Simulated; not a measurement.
Born–Oppenheimer molecular dynamics of a periodic cell of 19 atoms, Ca2Zr2Tl2F13 (host CaZrTlF7, host structure Cmcm, one F atom removed). It starts from an unrelaxed structure (largest force component 1.57 eV/Å).

These are results of DFT PBE, scalar-relativistic, plane waves, PAW, not measurements. Settings: cutoff 420 eV, k mesh 2x2x1, fermi-dirac smearing 0.05 eV, no spin polarisation.

- ensemble: NVE (velocity Verlet)
- time step: 2 fs
- steps asked: 70
- starting velocities drawn for: 1800 K
- seed: 388753

Frames 2 fs apart, positions in Å, forces in eV/Å.

Velocities at 60.0 fs (Å/ps):

```
Ca 7.58 -2.71 5.02
Ca -10.10 6.06 -3.79
Zr -0.27 -4.37 -3.36
Zr 4.32 -0.38 0.75
Tl -0.67 -0.53 0.66
Tl -2.62 1.05 1.62
F 1.76 -6.72 -8.46
F -5.46 -1.71 -4.86
F 4.85 5.18 3.14
F 2.48 -0.86 0.37
F -1.63 -4.96 -10.81
F 0.80 2.68 1.04
F 0.92 0.69 5.34
F -4.43 0.13 3.91
F 2.33 17.92 -4.49
F 4.43 1.98 1.77
F 5.15 -5.43 3.79
F 4.47 -3.05 -8.73
F 5.54 4.20 3.33
```

```xyz
19
Lattice="3.5738 -5.7811 0.0000 3.5738 5.7811 0.0000 0.0000 0.0000 8.8240" Properties=species:S:1:pos:R:3:forces:R:3 time_fs=60.0 energy_less_start_eV=2.272 T=825
Ca 3.627 2.013 6.479 0.77 0.16 0.20
Ca 3.567 -2.040 1.830 -0.01 0.65 1.19
Zr 3.775 -2.253 6.453 -2.21 -1.61 -0.63
Zr 3.882 2.433 2.275 -1.07 2.00 1.19
Tl -0.033 -0.061 4.420 0.15 0.09 0.21
Tl -0.161 0.046 0.113 0.03 -0.05 -0.11
F 5.689 -1.760 6.012 -0.06 0.10 0.15
F 1.555 -2.046 6.567 0.70 -0.16 -0.14
F 5.725 1.884 2.639 0.61 -0.11 -0.38
F 3.500 -2.520 4.407 0.32 0.45 1.11
F 3.353 2.066 4.343 0.73 -0.36 -0.83
F 4.024 2.846 0.313 -0.42 -0.42 0.27
F 3.223 -2.769 8.720 0.28 0.39 -1.01
F 3.461 -0.356 6.620 0.11 1.24 0.29
F 3.280 0.638 1.971 0.04 -0.89 -0.33
F 1.297 1.953 7.053 0.33 -0.59 -0.11
F 5.840 -2.183 2.901 -0.17 0.12 -1.53
F 5.764 1.202 5.995 0.02 0.60 0.61
F 1.399 -1.243 2.271 -0.16 -1.61 -0.16
19
Lattice="3.5738 -5.7811 0.0000 3.5738 5.7811 0.0000 0.0000 0.0000 8.8240" Properties=species:S:1:pos:R:3:forces:R:3 time_fs=62.0 energy_less_start_eV=2.323 T=803
Ca 3.642 2.008 6.489 0.66 0.15 0.02
Ca 3.547 -2.028 1.823 0.09 0.68 1.26
Zr 3.774 -2.263 6.446 -2.08 -1.32 -0.59
Zr 3.890 2.432 2.276 -0.93 2.51 1.33
Tl -0.035 -0.062 4.421 0.19 0.04 0.17
Tl -0.167 0.049 0.116 0.04 -0.07 -0.11
F 5.693 -1.774 5.996 -0.14 0.12 0.18
F 1.545 -2.049 6.558 0.76 -0.18 -0.12
F 5.736 1.894 2.644 0.65 -0.12 -0.38
F 3.506 -2.522 4.409 0.30 0.45 1.08
F 3.351 2.056 4.321 0.80 -0.43 -0.51
F 4.025 2.851 0.316 -0.43 -0.39 0.19
F 3.225 -2.768 8.730 0.25 0.31 -1.12
F 3.452 -0.354 6.628 0.17 1.00 0.25
F 3.284 0.673 1.962 -0.20 -1.49 -0.46
F 1.306 1.956 7.056 0.28 -0.58 -0.09
F 5.850 -2.193 2.907 -0.25 0.21 -1.59
F 5.773 1.197 5.979 -0.02 0.66 0.68
F 1.409 -1.236 2.277 -0.14 -1.54 -0.18
19
Lattice="3.5738 -5.7811 0.0000 3.5738 5.7811 0.0000 0.0000 0.0000 8.8240" Properties=species:S:1:pos:R:3:forces:R:3 time_fs=64.0 energy_less_start_eV=2.377 T=780
Ca 3.658 2.003 6.500 0.55 0.13 -0.13
Ca 3.527 -2.014 1.817 0.20 0.69 1.32
Zr 3.772 -2.272 6.439 -1.95 -1.03 -0.50
Zr 3.898 2.433 2.279 -0.74 3.00 1.45
Tl -0.036 -0.063 4.423 0.22 -0.01 0.12
Tl -0.172 0.051 0.119 0.05 -0.09 -0.12
F 5.696 -1.787 5.979 -0.21 0.14 0.20
F 1.536 -2.053 6.548 0.82 -0.19 -0.11
F 5.747 1.904 2.650 0.67 -0.14 -0.38
F 3.511 -2.522 4.413 0.27 0.45 1.03
F 3.350 2.045 4.297 0.86 -0.49 -0.21
F 4.026 2.855 0.318 -0.43 -0.35 0.11
F 3.228 -2.765 8.737 0.23 0.24 -1.21
F 3.443 -0.351 6.637 0.22 0.73 0.21
F 3.288 0.705 1.952 -0.45 -2.10 -0.61
F 1.316 1.958 7.060 0.21 -0.55 -0.09
F 5.860 -2.204 2.909 -0.33 0.32 -1.64
F 5.782 1.193 5.963 -0.06 0.72 0.75
F 1.420 -1.232 2.283 -0.14 -1.46 -0.19
19
Lattice="3.5738 -5.7811 0.0000 3.5738 5.7811 0.0000 0.0000 0.0000 8.8240" Properties=species:S:1:pos:R:3:forces:R:3 time_fs=66.0 energy_less_start_eV=2.423 T=760
Ca 3.675 1.998 6.510 0.43 0.10 -0.24
Ca 3.507 -2.001 1.812 0.31 0.70 1.33
Zr 3.769 -2.282 6.431 -1.80 -0.74 -0.37
Zr 3.906 2.435 2.282 -0.53 3.40 1.55
Tl -0.037 -0.064 4.424 0.26 -0.06 0.07
Tl -0.177 0.053 0.122 0.06 -0.10 -0.12
F 5.699 -1.800 5.963 -0.28 0.16 0.23
F 1.529 -2.058 6.537 0.87 -0.19 -0.09
F 5.760 1.914 2.654 0.67 -0.15 -0.39
F 3.518 -2.521 4.419 0.24 0.43 0.94
F 3.351 2.032 4.273 0.90 -0.55 0.08
F 4.025 2.858 0.321 -0.43 -0.31 0.02
F 3.231 -2.762 8.742 0.22 0.17 -1.29
F 3.435 -0.346 6.646 0.28 0.46 0.16
F 3.292 0.732 1.940 -0.68 -2.64 -0.75
F 1.326 1.960 7.063 0.13 -0.52 -0.09
F 5.869 -2.213 2.909 -0.41 0.43 -1.67
F 5.791 1.190 5.949 -0.08 0.77 0.82
F 1.430 -1.232 2.289 -0.17 -1.38 -0.19
19
Lattice="3.5738 -5.7811 0.0000 3.5738 5.7811 0.0000 0.0000 0.0000 8.8240" Properties=species:S:1:pos:R:3:forces:R:3 time_fs=68.0 energy_less_start_eV=2.451 T=749
Ca 3.692 1.992 6.519 0.31 0.07 -0.32
Ca 3.487 -1.986 1.809 0.43 0.69 1.31
Zr 3.766 -2.293 6.424 -1.63 -0.47 -0.18
Zr 3.914 2.438 2.285 -0.33 3.63 1.58
Tl -0.038 -0.065 4.426 0.29 -0.11 0.03
Tl -0.182 0.055 0.126 0.07 -0.11 -0.13
F 5.701 -1.812 5.948 -0.33 0.18 0.26
F 1.524 -2.062 6.527 0.91 -0.17 -0.08
F 5.774 1.923 2.657 0.65 -0.15 -0.39
F 3.525 -2.520 4.427 0.20 0.42 0.80
F 3.353 2.019 4.250 0.92 -0.60 0.35
F 4.024 2.861 0.324 -0.42 -0.26 -0.07
F 3.234 -2.759 8.744 0.21 0.12 -1.33
F 3.428 -0.340 6.655 0.33 0.20 0.11
F 3.294 0.754 1.927 -0.84 -3.02 -0.86
F 1.337 1.960 7.066 0.05 -0.47 -0.10
F 5.877 -2.222 2.905 -0.49 0.53 -1.67
F 5.799 1.189 5.937 -0.10 0.82 0.88
F 1.440 -1.234 2.294 -0.22 -1.29 -0.18
19
Lattice="3.5738 -5.7811 0.0000 3.5738 5.7811 0.0000 0.0000 0.0000 8.8240" Properties=species:S:1:pos:R:3:forces:R:3 time_fs=70.0 energy_less_start_eV=2.449 T=750
Ca 3.710 1.988 6.529 0.18 0.03 -0.36
Ca 3.468 -1.971 1.807 0.56 0.67 1.23
Zr 3.761 -2.303 6.417 -1.46 -0.23 0.06
Zr 3.921 2.443 2.289 -0.18 3.62 1.53
Tl -0.040 -0.066 4.427 0.32 -0.16 -0.01
Tl -0.187 0.057 0.129 0.08 -0.11 -0.14
F 5.702 -1.824 5.933 -0.38 0.20 0.28
F 1.520 -2.067 6.516 0.95 -0.15 -0.07
F 5.790 1.932 2.660 0.60 -0.15 -0.40
F 3.532 -2.518 4.436 0.16 0.39 0.62
F 3.358 2.005 4.227 0.92 -0.63 0.59
F 4.021 2.863 0.327 -0.41 -0.22 -0.14
F 3.238 -2.756 8.744 0.20 0.09 -1.33
F 3.421 -0.334 6.665 0.38 -0.04 0.05
F 3.294 0.771 1.912 -0.91 -3.18 -0.93
F 1.347 1.959 7.068 -0.03 -0.42 -0.11
F 5.884 -2.230 2.898 -0.57 0.62 -1.64
F 5.808 1.189 5.926 -0.11 0.87 0.93
F 1.450 -1.239 2.299 -0.31 -1.20 -0.16
19
Lattice="3.5738 -5.7811 0.0000 3.5738 5.7811 0.0000 0.0000 0.0000 8.8240" Properties=species:S:1:pos:R:3:forces:R:3 time_fs=72.0 energy_less_start_eV=2.414 T=764
Ca 3.727 1.983 6.538 0.04 -0.01 -0.37
Ca 3.449 -1.956 1.806 0.73 0.63 1.12
Zr 3.757 -2.314 6.409 -1.27 -0.03 0.36
Zr 3.928 2.450 2.294 -0.09 3.36 1.40
Tl -0.041 -0.067 4.428 0.34 -0.19 -0.04
Tl -0.193 0.059 0.132 0.10 -0.10 -0.15
F 5.703 -1.836 5.918 -0.41 0.22 0.30
F 1.519 -2.073 6.505 0.98 -0.12 -0.07
F 5.807 1.941 2.662 0.53 -0.14 -0.42
F 3.540 -2.515 4.447 0.10 0.35 0.39
F 3.364 1.989 4.205 0.89 -0.65 0.80
F 4.018 2.865 0.330 -0.39 -0.18 -0.19
F 3.243 -2.752 8.741 0.20 0.08 -1.31
F 3.415 -0.327 6.674 0.43 -0.26 0.00
F 3.293 0.780 1.896 -0.88 -3.09 -0.94
F 1.357 1.957 7.071 -0.11 -0.36 -0.14
F 5.890 -2.236 2.887 -0.62 0.70 -1.58
F 5.816 1.192 5.918 -0.11 0.90 0.97
F 1.459 -1.246 2.304 -0.44 -1.11 -0.12
19
Lattice="3.5738 -5.7811 0.0000 3.5738 5.7811 0.0000 0.0000 0.0000 8.8240" Properties=species:S:1:pos:R:3:forces:R:3 time_fs=74.0 energy_less_start_eV=2.354 T=790
Ca 3.745 1.978 6.547 -0.09 -0.05 -0.36
Ca 3.431 -1.939 1.806 0.92 0.58 0.96
Zr 3.751 -2.325 6.402 -1.08 0.14 0.72
Zr 3.936 2.458 2.300 -0.07 2.88 1.17
Tl -0.042 -0.068 4.430 0.35 -0.23 -0.07
Tl -0.198 0.061 0.135 0.11 -0.09 -0.15
F 5.703 -1.847 5.904 -0.42 0.24 0.32
F 1.520 -2.078 6.494 1.00 -0.09 -0.07
F 5.825 1.949 2.663 0.43 -0.12 -0.43
F 3.548 -2.511 4.459 0.04 0.31 0.09
F 3.373 1.972 4.185 0.85 -0.65 0.97
F 4.014 2.867 0.332 -0.37 -0.14 -0.22
F 3.247 -2.748 8.735 0.19 0.08 -1.25
F 3.410 -0.322 6.684 0.47 -0.44 -0.04
F 3.289 0.784 1.877 -0.76 -2.78 -0.88
F 1.368 1.954 7.073 -0.18 -0.31 -0.17
F 5.895 -2.241 2.873 -0.67 0.75 -1.50
F 5.824 1.196 5.911 -0.10 0.93 0.99
F 1.467 -1.255 2.308 -0.61 -1.02 -0.07
19
Lattice="3.5738 -5.7811 0.0000 3.5738 5.7811 0.0000 0.0000 0.0000 8.8240" Properties=species:S:1:pos:R:3:forces:R:3 time_fs=76.0 energy_less_start_eV=2.279 T=822
Ca 3.762 1.973 6.555 -0.23 -0.10 -0.33
Ca 3.414 -1.922 1.808 1.14 0.52 0.76
Zr 3.746 -2.335 6.394 -0.89 0.28 1.12
Zr 3.943 2.467 2.306 -0.09 2.24 0.87
Tl -0.043 -0.070 4.431 0.35 -0.25 -0.09
Tl -0.203 0.063 0.138 0.12 -0.07 -0.16
F 5.702 -1.858 5.891 -0.43 0.26 0.34
F 1.522 -2.084 6.483 1.00 -0.04 -0.07
F 5.844 1.958 2.663 0.32 -0.10 -0.44
F 3.556 -2.506 4.471 -0.03 0.27 -0.25
F 3.382 1.953 4.166 0.79 -0.63 1.10
F 4.010 2.868 0.334 -0.35 -0.12 -0.22
F 3.252 -2.744 8.727 0.18 0.09 -1.17
F 3.406 -0.317 6.694 0.50 -0.59 -0.09
F 3.284 0.781 1.857 -0.57 -2.31 -0.76
F 1.378 1.951 7.075 -0.25 -0.26 -0.20
F 5.898 -2.245 2.856 -0.69 0.78 -1.41
F 5.832 1.202 5.906 -0.07 0.94 1.01
F 1.474 -1.267 2.313 -0.81 -0.92 -0.01
19
Lattice="3.5738 -5.7811 0.0000 3.5738 5.7811 0.0000 0.0000 0.0000 8.8240" Properties=species:S:1:pos:R:3:forces:R:3 time_fs=78.0 energy_less_start_eV=2.206 T=853
Ca 3.780 1.968 6.563 -0.37 -0.14 -0.28
Ca 3.398 -1.905 1.810 1.39 0.45 0.55
Zr 3.739 -2.346 6.388 -0.71 0.39 1.54
Zr 3.950 2.477 2.312 -0.15 1.53 0.54
Tl -0.043 -0.071 4.433 0.35 -0.27 -0.10
Tl -0.208 0.065 0.141 0.13 -0.05 -0.17
F 5.700 -1.868 5.879 -0.42 0.28 0.35
F 1.527 -2.090 6.472 0.99 0.00 -0.07
F 5.863 1.966 2.663 0.20 -0.07 -0.46
F 3.564 -2.501 4.482 -0.09 0.23 -0.62
F 3.394 1.934 4.150 0.72 -0.59 1.18
F 4.004 2.869 0.335 -0.32 -0.10 -0.20
F 3.258 -2.740 8.716 0.18 0.12 -1.06
F 3.403 -0.313 6.703 0.53 -0.71 -0.13
F 3.278 0.774 1.835 -0.34 -1.77 -0.61
F 1.387 1.948 7.076 -0.31 -0.21 -0.24
F 5.900 -2.247 2.837 -0.70 0.78 -1.29
F 5.839 1.210 5.904 -0.03 0.94 1.01
F 1.479 -1.280 2.317 -1.03 -0.82 0.06
19
Lattice="3.5738 -5.7811 0.0000 3.5738 5.7811 0.0000 0.0000 0.0000 8.8240" Properties=species:S:1:pos:R:3:forces:R:3 time_fs=80.0 energy_less_start_eV=2.143 T=880
Ca 3.797 1.963 6.571 -0.50 -0.17 -0.23
Ca 3.383 -1.887 1.812 1.65 0.38 0.32
Zr 3.733 -2.356 6.382 -0.52 0.46 1.96
Zr 3.957 2.488 2.319 -0.23 0.84 0.20
Tl -0.044 -0.072 4.434 0.33 -0.27 -0.10
Tl -0.213 0.067 0.144 0.14 -0.03 -0.18
F 5.697 -1.878 5.867 -0.40 0.30 0.37
F 1.533 -2.096 6.460 0.95 0.05 -0.07
F 5.883 1.974 2.661 0.08 -0.04 -0.47
F 3.571 -2.496 4.493 -0.16 0.19 -1.00
F 3.407 1.913 4.137 0.65 -0.54 1.21
F 3.998 2.870 0.336 -0.29 -0.08 -0.17
F 3.264 -2.736 8.703 0.16 0.16 -0.95
F 3.401 -0.311 6.712 0.56 -0.80 -0.16
F 3.272 0.764 1.812 -0.12 -1.24 -0.43
F 1.396 1.943 7.077 -0.36 -0.17 -0.27
F 5.900 -2.247 2.814 -0.69 0.75 -1.17
F 5.847 1.220 5.903 0.02 0.94 1.00
F 1.482 -1.295 2.321 -1.27 -0.71 0.14
19
Lattice="3.5738 -5.7811 0.0000 3.5738 5.7811 0.0000 0.0000 0.0000 8.8240" Properties=species:S:1:pos:R:3:forces:R:3 time_fs=82.0 energy_less_start_eV=2.093 T=901
Ca 3.813 1.957 6.579 -0.62 -0.20 -0.18
Ca 3.370 -1.869 1.815 1.91 0.32 0.10
Zr 3.726 -2.366 6.377 -0.35 0.51 2.35
Zr 3.964 2.499 2.325 -0.31 0.19 -0.12
Tl -0.045 -0.073 4.435 0.31 -0.28 -0.09
Tl -0.218 0.069 0.147 0.15 -0.01 -0.19
F 5.694 -1.887 5.856 -0.37 0.32 0.38
F 1.542 -2.102 6.449 0.90 0.10 -0.07
F 5.903 1.982 2.659 -0.05 -0.01 -0.49
F 3.579 -2.490 4.501 -0.22 0.15 -1.37
F 3.421 1.891 4.126 0.57 -0.48 1.21
F 3.991 2.870 0.337 -0.26 -0.07 -0.12
F 3.270 -2.731 8.688 0.15 0.20 -0.82
F 3.400 -0.310 6.721 0.59 -0.86 -0.19
F 3.265 0.751 1.788 0.08 -0.77 -0.25
F 1.404 1.939 7.078 -0.40 -0.14 -0.30
F 5.899 -2.246 2.789 -0.67 0.71 -1.05
F 5.854 1.232 5.905 0.08 0.92 0.98
F 1.482 -1.312 2.326 -1.50 -0.60 0.22
```

Of the whole run (140 fs, mean temperature of the second half 991 K): The conserved energy stayed within 0.4 meV per atom of its start (net change 0.12 meV per atom), so the integration is sound. The temperature averaged 0.55 of the 1800 K drawn at the start: a run that starts near a minimum puts about half its kinetic energy into the potential. A run of 0.14 ps of so small a system gives no equilibrium averages. Limits of this set-up: coarse k mesh, odd electron count without spin.

The run took 5 min on 1 thread of Intel(R) Xeon(R) 6975P-C (Granite Rapids) (shared host), peak memory 0.79 GiB.
